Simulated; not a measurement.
Crystal: Zr2BN.

```
Zr N B
1.0
     1.66778    0.96289    5.53544
    -1.66778    0.96289    5.53544
     0.00000   -1.92579    5.53544
Zr N B
2 1 1
Cartesian
  0.0000 0.0000 12.4138
  0.0000 0.0000 4.1925
  0.0000 0.0000 0.0000
  0.0000 0.0000 8.3032
```

The cell comes from a database or a generator and needn't be the stable form of this composition.

```yaml
Program: an electronic-structure code
Task: single point
Functional: PBEsol
Potentials_or_basis: built-in PAW
Cutoff: "420 eV (not typed: the program's choice for these potentials)"
k_mesh: 9 × 9 × 9
Occupations: fermi-dirac, width 0.05 eV
Spin: no spin polarisation
```

On this cell: pressure -5.4 GPa; largest force 0.266 eV/Å; band gap on the k mesh none (metal or under the smearing width).

The same run follows on a disturbed copy (atoms moved at random, drawn with an rms of 0.05 Å):

```
Zr N B
1.0
     1.66778    0.96289    5.53544
    -1.66778    0.96289    5.53544
     0.00000   -1.92579    5.53544
Zr N B
2 1 1
Direct
  0.75719 0.73384 0.74279
  0.26083 0.24485 0.25139
  0.00059 0.99370 0.01311
  0.49543 0.50187 0.50762
```

Q: What changes?

A: The energy (extrapolated to zero smearing) moves by +11.8 meV/atom; pressure -5.1 GPa; largest force 0.954 eV/Å; band gap on the k mesh none (metal or under the smearing width).

Forces on the atoms (eV/Å):
```
Zr  -0.236 -0.192  0.904
Zr  -0.137 -0.132  0.185
N    0.083  0.227 -0.581
B    0.289  0.097 -0.508
```

Stress tensor (GPa, compression positive):
```
-5.30 -0.09 -0.04
-0.09 -4.85 -0.15
-0.04 -0.15 -5.01
```

Caveats: the PAW data sets come from PBE, with cores solved anew for the run's functional, which leaves a small shift of forces and pressure.

Cost: of two timed runs behind this (PBEsol single point; inputs of 4 atoms), the shorter took 3.5 s of wall time and the longer 38 s, on one thread of Intel Xeon at 2.3 GHz. Launch command: `dft run input.yaml --threads 1 --pin off --max-ram 3584MiB --backend cpu --events-out ev --progress --plain --runs-dir out`. The hosts were shared with other jobs. The program was a development build.
